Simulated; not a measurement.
# The scandium atom (doublet): the correlation ladder, def2-TZVP

Aim: climb from Hartree-Fock through coupled cluster and multireference methods for the scandium atom (doublet) at one geometry and basis, and see what each rung misses.

Program: an electronic-structure code, Gaussian basis. Level of theory: def2-TZVP, core rule «outside noble gas», up to 9 orbitals frozen. These are calculated values, not measurements.

To be run: CCSD(T) on UHF; CISD; CCSDT on ROHF; CCSDT on UHF; CASSCF and MRCISD+Q, 3 electrons in 6 orbitals; CASSCF and MRCISD+Q(relaxed), 3 electrons in 6 orbitals; CASSCF and NEVPT4(SD), 3 electrons in 6 orbitals; CASSCF and NEVPT2, 3 electrons in 6 orbitals; Full CI.

**1. The atom**

A free atom, in its lowest state of this spin that the program finds.

1 atom, charge 0, spin multiplicity 2.

In the tables R marks a restricted open-shell determinant and U an unrestricted one; 'valence' is the active space of 3 electrons in 6 orbitals; energies count from the table's Hartree-Fock row.

**2. CCSD(T) on UHF**

Input file in.yaml:

```yaml
crystal:
  periodic: [false, false, false]
  atoms:
    - {symbol: Sc, position_ang: [0.000000, 0.000000, 0.000000]}
basis:
  gaussian: {orbitals: def2-TZVP}
magnetization: {spin_polarized: true, initial_magnetization: 1}
correlation: {method: ccsd_t, electrons: outside_noble_gas}
```

Launch:

```console
> dft run in.yaml --threads 1 --pin off --events-out ev --progress --plain --max-ram 3916MiB
```

Standard output:

```text
Functional definition: HF
  name "HF"
  cite "Fock, Z. Phys. 61, 126 (1930) doi:10.1007/BF01340294"
  parent pbe
  exchange = exact_x
  correlation = 0
284 factors; integrals over basis functions are off by at most 1.2e-4 eV
mean field evaluation 1: about -20671.7273 eV, gradient 6.3e0 eV
mean field evaluation 2: about -20671.7274 eV, gradient 6.3e0 eV
mean field evaluation 4: about -20673.0157 eV, gradient 2.3e0 eV
mean field evaluation 8: about -20673.1517 eV, gradient 2.8e-1 eV
mean field evaluation 16: about -20673.1524 eV, gradient 1.1e-2 eV
mean field evaluation 32: about -20673.1552 eV, gradient 1.8e-5 eV
mean field evaluation 64: about -20673.1541 eV, gradient 2.6e-1 eV
mean field evaluation 96: about -20673.1511 eV, gradient 5.4e-1 eV
mean field evaluation 128: about -20673.1550 eV, gradient 3.9e-2 eV
mean field evaluation 160: about -20673.1379 eV, gradient 3.4e-1 eV
mean field evaluation 192: about -20673.1552 eV, gradient 1.0e-6 eV
mean field evaluation 224: about -20666.2150 eV, gradient 2.2e0 eV
mean field evaluation 256: about -20671.5965 eV, gradient 4.7e-4 eV
mean field evaluation 288: about -20671.5040 eV, gradient 8.1e-1 eV
mean field evaluation 320: about -20666.3035 eV, gradient 1.5e1 eV
mean field evaluation 352: about -20669.8862 eV, gradient 6.0e-1 eV
mean field evaluation 384: about -20669.8111 eV, gradient 5.2e-1 eV
mean field evaluation 416: about -20669.7388 eV, gradient 1.5e0 eV
mean field evaluation 448: about -20669.9013 eV, gradient 8.3e0 eV
mean field evaluation 480: about -20673.1552 eV, gradient 6.4e-3 eV
mean field evaluation 512: about -20673.1542 eV, gradient 1.0e-2 eV
mean field evaluation 544: about -20671.5965 eV, gradient 2.4e-3 eV
mean field evaluation 576: about -20671.5999 eV, gradient 2.7e-1 eV
mean field evaluation 608: about -20671.3803 eV, gradient 3.2e-4 eV
mean field evaluation 640: about -20671.3207 eV, gradient 2.3e-2 eV
mean field evaluation 672: about -20671.3369 eV, gradient 5.4e-1 eV
mean field evaluation 704: about -20671.5576 eV, gradient 7.3e-1 eV
mean field evaluation 736: about -20671.3758 eV, gradient 1.1e0 eV
mean field evaluation 768: about -20671.1958 eV, gradient 1.3e-1 eV
mean field evaluation 800: about -20669.9930 eV, gradient 2.0e0 eV
mean field -20673.15516084 eV, -759.7244393930 hartree, gradient 1.8e-7 eV, S^2 0.761923; 21 other end points of the search recorded, 0 dependent functions left out
determinant -20673.15516084 eV, -759.7244393930 hartree, with singles and doubles -20674.17645218 eV, -759.7619711575 hartree
determinant -20673.15132343 eV, -759.7242983708 hartree, with singles and doubles -20674.17415385 eV, -759.7618866956 hartree
determinant -20671.59647467 eV, -759.6671587328 hartree, with singles and doubles -20672.28867649 eV, -759.6925966804 hartree
determinant -20671.38029142 eV, -759.6592141449 hartree, with singles and doubles -20672.19520070 eV, -759.6891615086 hartree
determinant -20671.32073165 eV, -759.6570253637 hartree, with singles and doubles -20672.17445991 eV, -759.6883992984 hartree
determinant -20671.27104933 eV, -759.6551995720 hartree, with singles and doubles -20672.05025316 eV, -759.6838347848 hartree
determinant -20671.19693948 eV, -759.6524760854 hartree, with singles and doubles -20672.11955050 eV, -759.6863814151 hartree
determinant -20670.81561902 eV, -759.6384628169 hartree, with singles and doubles -20671.34500544 eV, -759.6579174092 hartree
determinant -20669.98766706 eV, -759.6080361436 hartree, with singles and doubles -20671.46577481 eV, -759.6623556016 hartree
determinant -20669.75565959 eV, -759.5995100263 hartree, with singles and doubles -20671.34800114 eV, -759.6580274989 hartree
determinant -20673.15516084 eV, -759.7244393930 hartree, with singles and doubles -20674.16756055 eV, -759.7616443961 hartree
determinant -20673.15132343 eV, -759.7242983708 hartree, with singles and doubles -20674.16646572 eV, -759.7616041620 hartree
9 core orbitals not correlated: weight in the atoms' cores, before any rotation towards them, 1.000 or more for the frozen orbitals, at most 0.000 for the correlated occupied ones
reference -20673.15516084 eV, -759.7244393930 hartree; 2, 1 occupied and 34, 35 virtual orbitals, 284 factors
second order -0.70755895 eV of doubles, -0.00000000 eV of singles
cycle   1  -1.01240037 eV  change   -6.6e-7 eV  update   5.1e-6
cycle   2  -1.01240123 eV  change   -8.6e-7 eV  update   4.9e-6
cycle   3  -1.01240116 eV  change    6.7e-8 eV  update   4.4e-6
cycle   4  -1.01240060 eV  change    5.6e-7 eV  update   4.2e-6
cycle   5  -1.01240060 eV  change    3.7e-9 eV  update   4.0e-6
cycle   6  -1.01240142 eV  change   -8.2e-7 eV  update   3.4e-6
perturbative correction -0.02244007 eV, -0.0008246575 hartree
Total energy: -20674.19000233 eV, -759.7624691163 hartree
```

Run time: 6.5 s. Hardware: 1 thread of Intel Xeon, shared host.

From the report: ⟨S²⟩ of the determinant 0.762 (pure doublet: 0.75); correlation -1.0348 eV; T1 0.027; largest double amplitude 0.16.

**3. CISD**

Input file in.yaml:

```yaml
crystal:
  periodic: [false, false, false]
  atoms:
    - {symbol: Sc, position_ang: [0.000000, 0.000000, 0.000000]}
basis:
  gaussian: {orbitals: def2-TZVP}
magnetization: {spin_polarized: false, initial_magnetization: 1}
correlation: {active_space: {ras: {orbitals: [1, 1, 34], electrons: 3, max_holes: 2, max_particles: 2}, fixed_orbitals: true}}
```

The command is unchanged.

Standard output:

```text
Functional definition: HF
  name "HF"
  cite "Fock, Z. Phys. 61, 126 (1930) doi:10.1007/BF01340294"
  parent pbe
  exchange = exact_x
  correlation = 0
284 factors; integrals over basis functions are off by at most 1.2e-4 eV
mean field evaluation 1: about -20671.5721 eV, gradient 6.3e0 eV
mean field evaluation 2: about -20671.5721 eV, gradient 6.3e0 eV
mean field evaluation 4: about -20672.9602 eV, gradient 4.8e0 eV
mean field evaluation 8: about -20673.1104 eV, gradient 5.5e-1 eV
mean field evaluation 16: about -20673.1200 eV, gradient 1.6e-3 eV
mean field evaluation 32: about -20665.5205 eV, gradient 1.2e1 eV
mean field evaluation 64: about -20667.2608 eV, gradient 1.5e0 eV
mean field evaluation 96: about -20673.1184 eV, gradient 5.0e-1 eV
mean field evaluation 128: about -20673.1200 eV, gradient 1.0e-3 eV
mean field evaluation 160: about -20673.1200 eV, gradient 1.4e-3 eV
mean field evaluation 192: about -20673.1200 eV, gradient 2.0e-3 eV
mean field evaluation 224: about -20673.1119 eV, gradient 1.1e-6 eV
mean field evaluation 256: about -20673.1200 eV, gradient 1.1e-5 eV
mean field -20673.11998484 eV, -759.7231466988 hartree, gradient 3.0e-7 eV, S^2 0.750000; 12 other end points of the search recorded, 0 dependent functions left out
reference -20673.11998484 eV, -759.7231466988 hartree; 11, 10 occupied and 34, 35 virtual orbitals, 284 factors
state -20674.14111511 eV, -759.7606725443 hartree
Total energy: -20674.14111511 eV, -759.7606725443 hartree
```

Wall time 2.1 s (1 thread of Intel Xeon, shared host).

From the report: 547 determinants.

**4. CCSDT on ROHF**

Input file in.yaml:

```yaml
crystal:
  periodic: [false, false, false]
  atoms:
    - {symbol: Sc, position_ang: [0.000000, 0.000000, 0.000000]}
basis:
  gaussian: {orbitals: def2-TZVP}
magnetization: {spin_polarized: false, initial_magnetization: 1}
correlation: {method: ccsdt, electrons: outside_noble_gas}
```

The command is unchanged.

Standard output:

```text
Functional definition: HF
  name "HF"
  cite "Fock, Z. Phys. 61, 126 (1930) doi:10.1007/BF01340294"
  parent pbe
  exchange = exact_x
  correlation = 0
422 factors; integrals over basis functions are off by at most 4.1e-8 eV
mean field evaluation 1: about -20671.5720 eV, gradient 6.3e0 eV
mean field evaluation 2: about -20671.5721 eV, gradient 6.3e0 eV
mean field evaluation 4: about -20672.9602 eV, gradient 4.8e0 eV
mean field evaluation 8: about -20673.1104 eV, gradient 5.5e-1 eV
mean field evaluation 16: about -20673.1200 eV, gradient 1.6e-3 eV
mean field evaluation 32: about -20673.1121 eV, gradient 5.0e-1 eV
mean field evaluation 64: about -20667.2221 eV, gradient 1.6e0 eV
mean field evaluation 96: about -20667.3201 eV, gradient 3.0e-1 eV
mean field evaluation 128: about -20673.1199 eV, gradient 2.7e-2 eV
mean field evaluation 160: about -20658.2813 eV, gradient 2.7e1 eV
mean field evaluation 192: about -20666.1148 eV, gradient 1.0e1 eV
mean field evaluation 224: about -20673.0859 eV, gradient 4.7e0 eV
mean field evaluation 256: about -20658.2813 eV, gradient 2.7e1 eV
mean field evaluation 288: about -20667.3191 eV, gradient 4.5e-1 eV
mean field evaluation 320: about -20670.2583 eV, gradient 7.4e-3 eV
mean field evaluation 352: about -20666.5528 eV, gradient 2.4e-2 eV
mean field evaluation 384: about -20670.2583 eV, gradient 2.0e-3 eV
mean field evaluation 416: about -20672.1676 eV, gradient 1.8e1 eV
mean field evaluation 448: about -20669.7989 eV, gradient 1.4e-2 eV
mean field evaluation 480: about -20673.1064 eV, gradient 6.9e-1 eV
mean field evaluation 512: about -20673.1119 eV, gradient 3.1e-2 eV
mean field evaluation 544: about -20669.7989 eV, gradient 4.2e-2 eV
mean field evaluation 576: about -20670.2574 eV, gradient 2.5e-1 eV
mean field evaluation 608: about -20670.2559 eV, gradient 5.8e-2 eV
mean field evaluation 640: about -20662.3613 eV, gradient 2.1e1 eV
mean field evaluation 672: about -20667.3232 eV, gradient 1.7e-3 eV
mean field evaluation 704: about -20666.2504 eV, gradient 1.0e1 eV
mean field evaluation 736: about -20669.7990 eV, gradient 1.7e-4 eV
mean field evaluation 768: about -20668.4301 eV, gradient 2.4e1 eV
mean field evaluation 800: about -20670.6030 eV, gradient 8.0e0 eV
mean field evaluation 832: about -20672.1474 eV, gradient 1.8e1 eV
mean field evaluation 864: about -20670.2580 eV, gradient 1.1e-1 eV
mean field evaluation 896: about -20669.7990 eV, gradient 3.7e-3 eV
mean field -20673.11998592 eV, -759.7231467385 hartree, gradient 3.1e-7 eV, S^2 0.750000; 14 other end points of the search recorded, 0 dependent functions left out
mean field evaluation 928: about -20673.1524 eV, gradient 1.1e-2 eV
mean field evaluation 960: about -20673.0686 eV, gradient 3.8e0 eV
mean field evaluation 992: about -20673.1361 eV, gradient 3.7e-1 eV
mean field evaluation 1024: about -20672.9677 eV, gradient 5.6e0 eV
determinant -20673.11998592 eV, -759.7231467385 hartree, with singles and doubles -20674.14957139 eV, -759.7609833067 hartree
determinant -20673.11193991 eV, -759.7228510531 hartree, with singles and doubles -20674.14957953 eV, -759.7609836057 hartree
determinant -20670.25829887 eV, -759.6179816792 hartree, with singles and doubles -20671.40926549 eV, -759.6602789221 hartree
determinant -20670.22295187 eV, -759.6166827010 hartree, with singles and doubles -20671.37319109 eV, -759.6589532125 hartree
determinant -20669.79896486 eV, -759.6011014656 hartree, with singles and doubles -20671.44530226 eV, -759.6616032492 hartree
determinant -20667.32316837 eV, -759.5101176227 hartree, with singles and doubles -20668.90488586 eV, -759.5682446683 hartree
determinant -20673.11998592 eV, -759.7231467385 hartree, with singles and doubles -20674.14270330 eV, -759.7607309090 hartree
determinant -20673.11193991 eV, -759.7228510531 hartree, with singles and doubles -20674.13690187 eV, -759.7605177104 hartree
mean field evaluation 1056: about -20673.0980 eV, gradient 1.1e0 eV
9 core orbitals not correlated: weight in the atoms' cores, before any rotation towards them, 1.000 or more for the frozen orbitals, at most 0.000 for the correlated occupied ones
reference -20673.11998592 eV, -759.7231467385 hartree; 2, 1 occupied and 34, 35 virtual orbitals, 422 factors
second order -0.71607108 eV of doubles, -0.00287436 eV of singles
cycle   1  -0.89154493 eV  change   -1.7e-1 eV  update   6.5e-2
cycle   2  -1.02936518 eV  change   -1.4e-1 eV  update   3.4e-2
cycle   3  -1.04340349 eV  change   -1.4e-2 eV  update   1.1e-2
cycle   4  -1.05177134 eV  change   -8.4e-3 eV  update   6.3e-3
cycle   5  -1.05674510 eV  change   -5.0e-3 eV  update   4.4e-3
cycle   6  -1.05899275 eV  change   -2.2e-3 eV  update   2.6e-3
cycle   7  -1.06120865 eV  change   -2.2e-3 eV  update   1.4e-3
cycle   8  -1.06066836 eV  change    5.4e-4 eV  update   7.2e-4
cycle   9  -1.06041608 eV  change    2.5e-4 eV  update   4.1e-4
cycle  10  -1.06038693 eV  change    2.9e-5 eV  update   1.9e-4
cycle  11  -1.06035753 eV  change    2.9e-5 eV  update   7.2e-5
cycle  12  -1.06035263 eV  change    4.9e-6 eV  update   3.5e-5
cycle  13  -1.06036418 eV  change   -1.2e-5 eV  update   2.4e-5
cycle  14  -1.06036866 eV  change   -4.5e-6 eV  update   9.8e-6
cycle  15  -1.06037283 eV  change   -4.2e-6 eV  update   4.4e-6
cycle  16  -1.06037261 eV  change    2.3e-7 eV  update   2.7e-6
cycle  17  -1.06037228 eV  change    3.2e-7 eV  update   1.7e-6
cycle  18  -1.06037195 eV  change    3.3e-7 eV  update   9.7e-7
cycle  19  -1.06037158 eV  change    3.7e-7 eV  update   4.6e-7
cycle  20  -1.06037144 eV  change    1.4e-7 eV  update   2.0e-7
Total energy: -20674.18035736 eV, -759.7621146702 hartree
```

Wall time 8 s (1 thread of Intel Xeon, shared host).

From the report: correlation -1.0604 eV; T1 0.027; largest double amplitude 0.15.

**5. CCSDT on UHF**

Input file in.yaml:

```yaml
crystal:
  periodic: [false, false, false]
  atoms:
    - {symbol: Sc, position_ang: [0.000000, 0.000000, 0.000000]}
basis:
  gaussian: {orbitals: def2-TZVP}
magnetization: {spin_polarized: true, initial_magnetization: 1}
correlation: {method: ccsdt, electrons: outside_noble_gas}
```

Launched as before.

Standard output:

```text
Functional definition: HF
  name "HF"
  cite "Fock, Z. Phys. 61, 126 (1930) doi:10.1007/BF01340294"
  parent pbe
  exchange = exact_x
  correlation = 0
422 factors; integrals over basis functions are off by at most 4.1e-8 eV
mean field evaluation 1: about -20671.7273 eV, gradient 6.3e0 eV
mean field evaluation 2: about -20671.7274 eV, gradient 6.3e0 eV
mean field evaluation 4: about -20673.0157 eV, gradient 2.3e0 eV
mean field evaluation 8: about -20673.1517 eV, gradient 2.8e-1 eV
mean field evaluation 16: about -20673.1524 eV, gradient 1.1e-2 eV
mean field evaluation 32: about -20673.1552 eV, gradient 8.0e-4 eV
mean field evaluation 64: about -20673.1549 eV, gradient 5.9e-3 eV
mean field evaluation 96: about -20673.1513 eV, gradient 1.2e-5 eV
mean field evaluation 128: about -20673.1523 eV, gradient 1.4e-1 eV
mean field evaluation 160: about -20672.2401 eV, gradient 3.4e0 eV
mean field evaluation 192: about -20673.1548 eV, gradient 2.1e-1 eV
mean field evaluation 224: about -20666.2153 eV, gradient 2.2e0 eV
mean field evaluation 256: about -20671.5965 eV, gradient 3.8e-4 eV
mean field evaluation 288: about -20671.4703 eV, gradient 1.4e0 eV
mean field evaluation 320: about -20671.1744 eV, gradient 1.8e0 eV
mean field evaluation 352: about -20669.8380 eV, gradient 6.3e-1 eV
mean field evaluation 384: about -20669.8212 eV, gradient 5.5e-1 eV
mean field evaluation 416: about -20669.7352 eV, gradient 1.6e0 eV
mean field evaluation 448: about -20669.9035 eV, gradient 8.3e0 eV
mean field evaluation 480: about -20673.1552 eV, gradient 6.2e-3 eV
mean field evaluation 512: about -20673.1542 eV, gradient 1.1e-2 eV
mean field evaluation 544: about -20671.5965 eV, gradient 2.4e-3 eV
mean field evaluation 576: about -20671.5793 eV, gradient 2.9e-1 eV
mean field evaluation 608: about -20671.3803 eV, gradient 2.1e-3 eV
mean field evaluation 640: about -20671.3180 eV, gradient 8.7e-2 eV
mean field evaluation 672: about -20670.9031 eV, gradient 3.9e0 eV
mean field evaluation 704: about -20671.3701 eV, gradient 8.7e-1 eV
mean field evaluation 736: about -20671.3207 eV, gradient 8.5e-5 eV
mean field evaluation 768: about -20673.1288 eV, gradient 2.6e-1 eV
mean field -20673.15516209 eV, -759.7244394391 hartree, gradient 1.9e-7 eV, S^2 0.761923; 20 other end points of the search recorded, 0 dependent functions left out
determinant -20673.15516209 eV, -759.7244394391 hartree, with singles and doubles -20674.17474218 eV, -759.7619083161 hartree
determinant -20673.15132462 eV, -759.7242984145 hartree, with singles and doubles -20674.17361065 eV, -759.7618667332 hartree
determinant -20671.59647882 eV, -759.6671588853 hartree, with singles and doubles -20672.28620700 eV, -759.6925059285 hartree
determinant -20671.38029494 eV, -759.6592142743 hartree, with singles and doubles -20672.19013494 eV, -759.6889753452 hartree
determinant -20671.32073453 eV, -759.6570254694 hartree, with singles and doubles -20672.16866384 eV, -759.6881862970 hartree
determinant -20671.27105165 eV, -759.6551996573 hartree, with singles and doubles -20672.04703420 eV, -759.6837164901 hartree
determinant -20670.81562075 eV, -759.6384628803 hartree, with singles and doubles -20671.34365371 eV, -759.6578677339 hartree
determinant -20669.98767006 eV, -759.6080362539 hartree, with singles and doubles -20671.45094366 eV, -759.6618105669 hartree
determinant -20669.75566130 eV, -759.5995100893 hartree, with singles and doubles -20671.35050903 eV, -759.6581196623 hartree
determinant -20673.15516209 eV, -759.7244394391 hartree, with singles and doubles -20674.16756546 eV, -759.7616445767 hartree
determinant -20673.15132462 eV, -759.7242984145 hartree, with singles and doubles -20674.16646756 eV, -759.7616042295 hartree
9 core orbitals not correlated: weight in the atoms' cores, before any rotation towards them, 1.000 or more for the frozen orbitals, at most 0.000 for the correlated occupied ones
reference -20673.15516209 eV, -759.7244394391 hartree; 2, 1 occupied and 34, 35 virtual orbitals, 422 factors
second order -0.70756163 eV of doubles, -0.00000000 eV of singles
cycle   1  -0.87944469 eV  change   -1.7e-1 eV  update   6.5e-2
cycle   2  -1.01862074 eV  change   -1.4e-1 eV  update   3.4e-2
cycle   3  -1.03196342 eV  change   -1.3e-2 eV  update   1.1e-2
cycle   4  -1.03990723 eV  change   -7.9e-3 eV  update   6.2e-3
cycle   5  -1.04449234 eV  change   -4.6e-3 eV  update   4.4e-3
cycle   6  -1.04667674 eV  change   -2.2e-3 eV  update   2.7e-3
cycle   7  -1.04931152 eV  change   -2.6e-3 eV  update   1.6e-3
cycle   8  -1.04876628 eV  change    5.5e-4 eV  update   8.6e-4
cycle   9  -1.04851501 eV  change    2.5e-4 eV  update   5.3e-4
cycle  10  -1.04853158 eV  change   -1.7e-5 eV  update   2.8e-4
cycle  11  -1.04850675 eV  change    2.5e-5 eV  update   1.6e-4
cycle  12  -1.04849073 eV  change    1.6e-5 eV  update   1.0e-4
cycle  13  -1.04853362 eV  change   -4.3e-5 eV  update   6.3e-5
cycle  14  -1.04854354 eV  change   -9.9e-6 eV  update   2.6e-5
cycle  15  -1.04855215 eV  change   -8.6e-6 eV  update   1.4e-5
cycle  16  -1.04854944 eV  change    2.7e-6 eV  update   8.1e-6
cycle  17  -1.04854891 eV  change    5.3e-7 eV  update   4.0e-6
cycle  18  -1.04854833 eV  change    5.8e-7 eV  update   2.2e-6
cycle  19  -1.04854790 eV  change    4.3e-7 eV  update   1.0e-6
cycle  20  -1.04854768 eV  change    2.1e-7 eV  update   4.6e-7
cycle  21  -1.04854784 eV  change   -1.5e-7 eV  update   2.9e-7
cycle  22  -1.04854795 eV  change   -1.1e-7 eV  update   2.0e-7
Total energy: -20674.20371004 eV, -759.7629728654 hartree
```

It took 9 s on 1 thread of Intel Xeon, shared host.

From the report: ⟨S²⟩ of the determinant 0.762 (pure doublet: 0.75); correlation -1.0485 eV; T1 0.028; largest double amplitude 0.16.

[end of part 1 of 2]
